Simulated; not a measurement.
# BGeO (quartet): correlated methods under varied settings

What do other methods and options give for BGeO (quartet) at this geometry, and how long do they take?

The runs use an electronic-structure code, Gaussian basis; the settings change from run to run.

15 further runs of the same task are left out: 7 that didn't finish, 8 set aside as unsound or not needed. Runs told in other sessions of the task aren't counted.

## Step 1: The system

The geometry is a PBE0/def2-TZVP stationary point (not a proven minimum) of the parent state, kept for this charge and spin. No spin-orbit coupling is included. The filled d shell of Ge may be among the frozen orbitals whatever the setting's name suggests.

3 atoms, charge 0, spin multiplicity 4.

Atoms are counted from 1 here; the program's logs count them from 0.

Bond lengths: Ge1–B2 2.094 Å, B2–O3 1.207 Å. Angles: Ge1–B2–O3 180.0°.

## Step 2: CCSD/cc-pVDZ

Input file in.yaml:

```yaml
crystal:
  periodic: [false, false, false]
  atoms:
    - {symbol: Ge, position_ang: [0.000000, 0.000000, 1.798600]}
    - {symbol: B, position_ang: [0.000000, 0.000000, -0.295700]}
    - {symbol: O, position_ang: [0.000000, 0.000000, -1.502900]}
basis:
  gaussian: {orbitals: cc-pVDZ}
magnetization: {spin_polarized: false, initial_magnetization: 3}
hamiltonian: {xc: {name: r2SCAN}}
correlation: {method: ccsd, electrons: outside_noble_gas}
```

Started as:

```bash
> dft run in.yaml --threads 1 --pin off --events-out ev --progress --plain --max-ram 2393MiB
```

What it wrote, shortened:

```text
Functional definition: r2SCAN
  name "r2SCAN"
  cite "Furness, Kaplan, Ning, Perdew & Sun, J. Phys. Chem. Lett. 11, 8208 (2020) doi:10.1021/acs.jpclett.0c02405"
  cite "Furness, Kaplan, Ning, Perdew & Sun, J. Phys. Chem. Lett. 11, 9248 (2020) doi:10.1021/acs.jpclett.0c03077"
  parent r2scan
[...]
589 factors; integrals over basis functions are off by at most 7.9e-4 eV
[...]
mean field -59236.90189058 eV, -2176.9159922647 hartree, gradient 6.7e-6 eV, S^2 3.750000; 0 other end points of the search recorded, 0 dependent functions left out
[...]
16 core orbitals not correlated: weight in the atoms' cores, before any rotation towards them, 0.999 or more for the frozen orbitals, at most 0.000 for the correlated occupied ones
reference -59180.07252504 eV, -2174.8275516012 hartree; 8, 5 occupied and 31, 34 virtual orbitals, 589 factors
second order -8.89805859 eV of doubles, -0.41615339 eV of singles
cycle   1  -8.53998526 eV  change    7.6e-1 eV  update   1.4e-1
[...]
cycle  12  -9.07912645 eV  change   -1.5e-5 eV  update   6.4e-6
Total energy: -59189.15165149 eV, -2175.1612033444 hartree
```

It took 8.5 s on 1 thread of Intel Xeon at 2.80GHz, shared host.

From the report: correlation -9.0791 eV; T1 0.023; largest double amplitude 0.06. The orbitals are Kohn-Sham ones, so correlation energy and T1 don't compare with those on Hartree-Fock orbitals.

## Step 3: HF (UHF)/cc-pVDZ

Input file in.yaml:

```yaml
crystal:
  periodic: [false, false, false]
  atoms:
    - {symbol: Ge, position_ang: [0.000000, 0.000000, 1.798600]}
    - {symbol: B, position_ang: [0.000000, 0.000000, -0.295700]}
    - {symbol: O, position_ang: [0.000000, 0.000000, -1.502900]}
basis:
  gaussian: {orbitals: cc-pVDZ}
magnetization: {spin_polarized: true, initial_magnetization: 3}
hamiltonian: {xc: hf, pseudopotentials: {relativity: scalar}}
accuracy: high
scf: {lower_state_search: light}
output: {orbitals: {seedname: orbitals}}
```

Launched as before.

What it wrote:

```text
Functional definition: HF
  name "HF"
  cite "Fock, Z. Phys. 61, 126 (1930) doi:10.1007/BF01340294"
  parent pbe
  exchange = exact_x
  correlation = 0
1045 factors; integrals over basis functions are off by at most 4.4e-9 eV
mean field evaluation 1: about -59643.2408 eV, gradient 2.8e1 eV
mean field evaluation 2: about -59643.2965 eV, gradient 2.7e1 eV
mean field evaluation 4: about -59647.6999 eV, gradient 3.8e0 eV
mean field evaluation 8: about -59648.1168 eV, gradient 7.1e-1 eV
mean field evaluation 16: about -59648.1439 eV, gradient 1.4e-8 eV
mean field evaluation 32: about -59629.9933 eV, gradient 3.3e1 eV
mean field -59648.14387952 eV, -2192.0288566082 hartree, gradient 2.3e-8 eV, S^2 3.755298; 0 other end points of the search recorded, 0 dependent functions left out
reference -59648.14387952 eV, -2192.0288566082 hartree; 24, 21 occupied and 31, 34 virtual orbitals, 1045 factors
Total energy: -59648.14387952 eV, -2192.0288566082 hartree
Relativity: scalar
```

Run time: 4.6 s. Hardware: 1 thread of Intel Xeon at 2.80GHz, shared host.

From the report: ⟨S²⟩ of the determinant 3.755 (pure quartet: 3.75).

## Step 4: BCCD(T)/cc-pVDZ

Edit in.yaml of step 3 so:

```diff
@@ -9,5 +9,3 @@
 magnetization: {spin_polarized: true, initial_magnetization: 3}
-hamiltonian: {xc: hf, pseudopotentials: {relativity: scalar}}
-accuracy: high
-scf: {lower_state_search: light}
-output: {orbitals: {seedname: orbitals}}
+hamiltonian: {xc: {name: PBE0}, pseudopotentials: {relativity: scalar}}
+correlation: {method: bccd_t, electrons: outside_noble_gas}
```

The command is unchanged.

What it wrote, shortened:

```text
Functional definition: PBE0
  name "PBE0"
  cite "Adamo & Barone, J. Chem. Phys. 110, 6158 (1999) doi:10.1063/1.478522"
  cite "Perdew, Burke & Ernzerhof, Phys. Rev. Lett. 77, 3865 (1996) doi:10.1103/PhysRevLett.77.3865"
  parent pbe
[...]
589 factors; integrals over basis functions are off by at most 7.9e-4 eV
[...]
mean field -59695.54550950 eV, -2193.7708343799 hartree, gradient 2.7e-6 eV, S^2 3.752240; 2 other end points of the search recorded, 0 dependent functions left out
16 core orbitals not correlated: weight in the atoms' cores, before any rotation towards them, 0.999 or more for the frozen orbitals, at most 0.000 for the correlated occupied ones
reference -59647.52172647 eV, -2192.0059929053 hartree; 8, 5 occupied and 31, 34 virtual orbitals, 589 factors
second order -8.80772858 eV of doubles, -0.30997332 eV of singles
cycle   1  -8.43305365 eV  change    6.7e-1 eV  update   1.4e-1
[...]
cycle  12  -8.95810389 eV  change   -1.0e-5 eV  update   6.4e-6
perturbative correction -0.39081790 eV, -0.0143622930 hartree
Total energy: -59656.87064826 eV, -2192.3495594443 hartree
Relativity: scalar
```

It took 9 s on 1 thread of Intel Xeon at 2.80GHz, shared host.

From the report: ⟨S²⟩ of the determinant 3.752 (pure quartet: 3.75); correlation -9.3489 eV; largest double amplitude 0.06.

## Step 5: BCCD on ROHF/6-31G*

Input file in.yaml:

```yaml
crystal:
  periodic: [false, false, false]
  atoms:
    - {symbol: Ge, position_ang: [0.000000, 0.000000, 1.798600]}
    - {symbol: B, position_ang: [0.000000, 0.000000, -0.295700]}
    - {symbol: O, position_ang: [0.000000, 0.000000, -1.502900]}
basis:
  gaussian: {orbitals: "6-31G*"}
magnetization: {spin_polarized: false, initial_magnetization: 3}
correlation: {method: bccd, electrons: outside_noble_gas}
accuracy: high
scf: {omitted_lower_state_checks: [cluster_reference]}
```

Same command.

What it wrote, shortened:

```text
Functional definition: HF
  name "HF"
  cite "Fock, Z. Phys. 61, 126 (1930) doi:10.1007/BF01340294"
  parent pbe
[...]
1094 factors; integrals over basis functions are off by at most 9.8e-9 eV
[...]
mean field -59173.73094027 eV, -2174.5945026595 hartree, gradient 3.4e-8 eV, S^2 3.750000; 2 other end points of the search recorded, 0 dependent functions left out
16 core orbitals not correlated: weight in the atoms' cores, before any rotation towards them, 1.000 or more for the frozen orbitals, at most 0.000 for the correlated occupied ones
reference -59173.73094027 eV, -2174.5945026595 hartree; 8, 5 occupied and 41, 44 virtual orbitals, 1094 factors
second order -7.98432850 eV of doubles, -0.02033957 eV of singles
cycle   1  -7.87954627 eV  change    1.3e-1 eV  update   1.1e-1
[...]
cycle  28  -8.32493169 eV  change  -4.0e-11 eV  update  7.4e-10
Total energy: -59182.05587196 eV, -2174.9004382563 hartree
Checks for a lower state left out: cluster_reference
```

It took 12 s on 1 thread of Intel Xeon at 2.80GHz, shared host; peak memory 0.32 GiB.

From the report: correlation -8.3249 eV; largest double amplitude 0.06.

## Step 6: CCSD(T) on UHF/def2-SVP

Input file in.yaml:

```yaml
crystal:
  periodic: [false, false, false]
  atoms:
    - {symbol: Ge, position_ang: [0.000000, 0.000000, 1.798600]}
    - {symbol: B, position_ang: [0.000000, 0.000000, -0.295700]}
    - {symbol: O, position_ang: [0.000000, 0.000000, -1.502900]}
basis:
  gaussian: {orbitals: def2-SVP}
magnetization: {spin_polarized: true, initial_magnetization: 3}
hamiltonian: {pseudopotentials: {relativity: scalar}}
correlation: {method: ccsd_t, electrons: outside_noble_gas}
output: {forces: true}
```

Same command.

What it wrote, shortened:

```text
Functional definition: HF
  name "HF"
  cite "Fock, Z. Phys. 61, 126 (1930) doi:10.1007/BF01340294"
  parent pbe
[...]
585 factors; integrals over basis functions are off by at most 1.1e-3 eV
[...]
mean field -59639.96726157 eV, -2191.7283714408 hartree, gradient 6.6e-6 eV, S^2 3.755355; 2 other end points of the search recorded, 0 dependent functions left out
determinant -59639.96726157 eV, -2191.7283714408 hartree, with singles and doubles -59648.48914558 eV, -2192.0415449020 hartree
determinant -59637.63133536 eV, -2191.6425277361 hartree, with singles and doubles -59645.32128989 eV, -2191.9251283526 hartree
16 core orbitals not correlated: weight in the atoms' cores, before any rotation towards them, 1.000 or more for the frozen orbitals, at most 0.000 for the correlated occupied ones
reference -59639.96726157 eV, -2191.7283714408 hartree; 8, 5 occupied and 36, 39 virtual orbitals, 585 factors
second order -8.14692812 eV of doubles, -0.00000000 eV of singles
cycle   1  -8.52454631 eV  change   -2.7e-3 eV  update   2.3e-3
[...]
cycle  10  -8.52545529 eV  change   -1.4e-6 eV  update   1.2e-6
perturbative correction -0.34215459 eV, -0.0125739492 hartree
[...]
Total energy: -59648.83487144 eV, -2192.0542500932 hartree
Relativity: scalar
Atom 0 at     0.000000     0.000000     1.798600 Å, force    -0.000000     0.000000    -0.954069 eV/Å
Atom 1 at     0.000000     0.000000    -0.295700 Å, force    -0.000000     0.000000     1.762264 eV/Å
Atom 2 at     0.000000     0.000000    -1.502900 Å, force    -0.000000    -0.000000    -0.808195 eV/Å
Dipole moment:     0.000000     0.000000     0.608044 e Å
```

Run time: 21 s. Hardware: 1 thread of Intel Xeon at 2.80GHz, shared host.

From the report: ⟨S²⟩ of the determinant 3.755 (pure quartet: 3.75); correlation -8.8676 eV; T1 0.029; largest double amplitude 0.06.

## Step 7: CCSD on UHF/6-31G*

Input file in.yaml:

```yaml
crystal:
  periodic: [false, false, false]
  atoms:
    - {symbol: Ge, position_ang: [0.000000, 0.000000, 1.798600]}
    - {symbol: B, position_ang: [0.000000, 0.000000, -0.295700]}
    - {symbol: O, position_ang: [0.000000, 0.000000, -1.502900]}
basis:
  gaussian: {orbitals: "6-31G*"}
magnetization: {spin_polarized: true, initial_magnetization: 3}
correlation: {method: ccsd, electrons: outside_noble_gas}
scf: {lower_state_search: off}
output: {forces: true}
```

Launched as before.

What it wrote, shortened:

```text
Functional definition: HF
  name "HF"
  cite "Fock, Z. Phys. 61, 126 (1930) doi:10.1007/BF01340294"
  parent pbe
[...]
576 factors; integrals over basis functions are off by at most 9.4e-4 eV
[...]
mean field -59173.79266740 eV, -2174.5967710898 hartree, gradient 2.0e-6 eV, S^2 3.754418; 0 other end points of the search recorded, 0 dependent functions left out
16 core orbitals not correlated: weight in the atoms' cores, before any rotation towards them, 1.000 or more for the frozen orbitals, at most 0.000 for the correlated occupied ones
reference -59173.79266740 eV, -2174.5967710898 hartree; 8, 5 occupied and 41, 44 virtual orbitals, 576 factors
second order -7.96951578 eV of doubles, -0.00000000 eV of singles
cycle   1  -7.87135507 eV  change    9.8e-2 eV  update   1.1e-1
[...]
cycle  15  -8.33224182 eV  change   -6.6e-7 eV  update   6.2e-7
[...]
Total energy: -59182.12490923 eV, -2174.9029753290 hartree
Atom 0 at     0.000000     0.000000     1.798600 Å, force     0.000000    -0.000000    -0.977480 eV/Å
Atom 1 at     0.000000     0.000000    -0.295700 Å, force    -0.000000    -0.000000     1.595912 eV/Å
Atom 2 at     0.000000     0.000000    -1.502900 Å, force    -0.000000     0.000000    -0.618431 eV/Å
Dipole moment:    -0.000000    -0.000000     0.633924 e Å
Checks for a lower state left out: starts, cluster_reference, orbital_swaps, neighbouring_geometries, increment
```

It took 12 s on 1 thread of Intel Xeon at 2.80GHz, shared host.

From the report: ⟨S²⟩ of the determinant 3.754 (pure quartet: 3.75); correlation -8.3322 eV; T1 0.030; largest double amplitude 0.06.

## Step 8: CCSD(T) on ROHF/6-31G

Input file in.yaml:

```yaml
crystal:
  periodic: [false, false, false]
  atoms:
    - {symbol: Ge, position_ang: [0.000000, 0.000000, 1.798600]}
    - {symbol: B, position_ang: [0.000000, 0.000000, -0.295700]}
    - {symbol: O, position_ang: [0.000000, 0.000000, -1.502900]}
basis:
  gaussian: {orbitals: 6-31G}
magnetization: {spin_polarized: false, initial_magnetization: 3}
correlation: {method: ccsd_t, electrons: all, diis_vectors: 12}
accuracy: high
```

Same command.

What it wrote, shortened:

```text
Functional definition: HF
  name "HF"
  cite "Fock, Z. Phys. 61, 126 (1930) doi:10.1007/BF01340294"
  parent pbe
[...]
782 factors; integrals over basis functions are off by at most 4.2e-9 eV
[...]
mean field -59171.24330675 eV, -2174.5030838139 hartree, gradient 1.9e-8 eV, S^2 3.750000; 2 other end points of the search recorded, 0 dependent functions left out
[...]
determinant -59171.24330675 eV, -2174.5030838139 hartree, with singles and doubles -59182.20238028 eV, -2174.9058223378 hartree
determinant -59168.61959497 eV, -2174.4066641843 hartree, with singles and doubles -59178.67013074 eV, -2174.7760145614 hartree
reference -59171.24330675 eV, -2174.5030838139 hartree; 24, 21 occupied and 23, 26 virtual orbitals, 782 factors
second order -11.39575138 eV of doubles, -0.01826617 eV of singles
cycle   1  -10.96460331 eV  change   -5.5e-3 eV  update   1.9e-3
[...]
cycle  18  -10.96468054 eV  change   7.2e-10 eV  update   2.6e-9
perturbative correction -0.30039856 eV, -0.0110394435 hartree
Total energy: -59182.50838586 eV, -2174.9170678353 hartree
```

Run time: 27 s. Hardware: 1 thread of Intel Xeon at 2.80GHz, shared host; peak memory 0.28 GiB.

From the report: correlation -11.2651 eV; T1 0.016; largest double amplitude 0.07.

## Step 9: CCSD on UHF/cc-pVDZ

Input file in.yaml:

```yaml
crystal:
  periodic: [false, false, false]
  atoms:
    - {symbol: Ge, position_ang: [0.000000, 0.000000, 1.798600]}
    - {symbol: B, position_ang: [0.000000, 0.000000, -0.295700]}
    - {symbol: O, position_ang: [0.000000, 0.000000, -1.502900]}
basis:
  gaussian: {orbitals: cc-pVDZ}
magnetization: {spin_polarized: true, initial_magnetization: 3}
correlation: {method: ccsd, electrons: outside_noble_gas, diis_vectors: 12}
```

The command is unchanged.

What it wrote, shortened:

```text
Functional definition: HF
  name "HF"
  cite "Fock, Z. Phys. 61, 126 (1930) doi:10.1007/BF01340294"
  parent pbe
[...]
589 factors; integrals over basis functions are off by at most 7.9e-4 eV
[...]
mean field -59180.92839389 eV, -2174.8590042015 hartree, gradient 5.8e-6 eV, S^2 3.754392; 2 other end points of the search recorded, 0 dependent functions left out
determinant -59180.92839389 eV, -2174.8590042015 hartree, with singles and doubles -59189.44112975 eV, -2175.1718414740 hartree
determinant -59178.61620213 eV, -2174.7740327214 hartree, with singles and doubles -59186.30284334 eV, -2175.0565115757 hartree
16 core orbitals not correlated: weight in the atoms' cores, before any rotation towards them, 1.000 or more for the frozen orbitals, at most 0.000 for the correlated occupied ones
reference -59180.92839389 eV, -2174.8590042015 hartree; 8, 5 occupied and 31, 34 virtual orbitals, 589 factors
second order -8.13402017 eV of doubles, -0.00000000 eV of singles
cycle   1  -8.51568289 eV  change   -2.9e-3 eV  update   2.5e-3
[...]
cycle   8  -8.51677916 eV  change    1.2e-5 eV  update   5.7e-6
Total energy: -59189.44517305 eV, -2175.1719900628 hartree
```

It took 11 s on 1 thread of Intel Xeon at 2.80GHz, shared host.

From the report: ⟨S²⟩ of the determinant 3.754 (pure quartet: 3.75); correlation -8.5168 eV; T1 0.030; largest double amplitude 0.06.

## Step 10: CASSCF(9,7)/6-31G

Input file in.yaml:

```yaml
crystal:
  periodic: [false, false, false]
  atoms:
    - {symbol: Ge, position_ang: [0.000000, 0.000000, 1.798600]}
    - {symbol: B, position_ang: [0.000000, 0.000000, -0.295700]}
    - {symbol: O, position_ang: [0.000000, 0.000000, -1.502900]}
basis:
  gaussian: {orbitals: 6-31G}
magnetization: {spin_polarized: false, initial_magnetization: 3}
correlation: {active_space: {window: {electrons: 9, orbitals: 7}, states: [{multiplicity: 4, weights: [1, 1, 1]}]}}
accuracy: high
scf: {lower_state_search: full}
output: {forces: true}
```

Launched as before.

What it wrote, shortened:

```text
Functional definition: HF
  name "HF"
  cite "Fock, Z. Phys. 61, 126 (1930) doi:10.1007/BF01340294"
  parent pbe
[...]
782 factors; integrals over basis functions are off by at most 4.2e-9 eV
[...]
mean field -59171.24330675 eV, -2174.5030838139 hartree, gradient 1.9e-8 eV, S^2 3.750000; 7 other end points of the search recorded, 0 dependent functions left out
reference -59171.24330675 eV, -2174.5030838139 hartree; 24, 21 occupied and 23, 26 virtual orbitals, 782 factors
state -59171.16414679 eV, -2174.5001747391 hartree
state -59168.72909784 eV, -2174.4106883405 hartree
state -59168.65322227 eV, -2174.4078999649 hartree
[...]
Total energy: -59169.51548897 eV, -2174.4395876815 hartree
Atom 0 at     0.000000     0.000000     1.798600 Å, force    -0.000000     0.000000    -0.703872 eV/Å
Atom 1 at     0.000000     0.000000    -0.295700 Å, force     0.000000    -0.000000     8.946175 eV/Å
Atom 2 at     0.000000     0.000000    -1.502900 Å, force    -0.000000     0.000000    -8.242303 eV/Å
Dipole moment:    -0.000000     0.000000    -0.122346 e Å
```

It took 35 s on 1 thread of Intel Xeon at 2.80GHz, shared host.

From the report: 245 determinants; active occupations (of the averaged states) 1.99, 1.66, 1.66, 1.62, 1.00, 0.98, 0.08.

## Step 11: The runs in one table

```csv
level,correlated,functions,energy (eV),time
CCSD/cc-pVDZ (on r2SCAN orbitals),outside noble gas,55,-59189.1517,8.5 s
HF (UHF)/cc-pVDZ (relativity set),,55,-59648.1439,4.6 s
"BCCD(T)/cc-pVDZ (on PBE0 orbitals, relativity set)",outside noble gas,55,-59656.8706,9 s
BCCD on ROHF/6-31G*,outside noble gas,65,-59182.0559,12 s
CCSD(T) on UHF/def2-SVP (relativity set),outside noble gas,60,-59648.8349,21 s
CCSD on UHF/6-31G*,outside noble gas,65,-59182.1249,12 s
CCSD(T) on ROHF/6-31G,all,47,-59182.5084,27 s
CCSD on UHF/cc-pVDZ,outside noble gas,55,-59189.4452,11 s
"CASSCF(9,7)/6-31G (mean of several states)",,47,-59169.5155,35 s
```

## Step 12: What came out

```
quantity                                             value
    runs                                                 9
quickest          HF (UHF)/cc-pVDZ (relativity set), 4.6 s
 slowest  CASSCF(9,7)/6-31G (mean of several states), 35 s
```

**Reading.** Total energies in different bases, with other cores or another treatment of relativity can't be set against each other. «valence» and «outside noble gas» are the program's key words; the logs give how many orbitals each freezes, and for Ga to Kr the 3d shell needn't follow the word's plain sense. CASSCF(9,7)/6-31G (mean of several states) took 8 times as long as HF (UHF)/cc-pVDZ (relativity set); the jobs differ in more than the method.
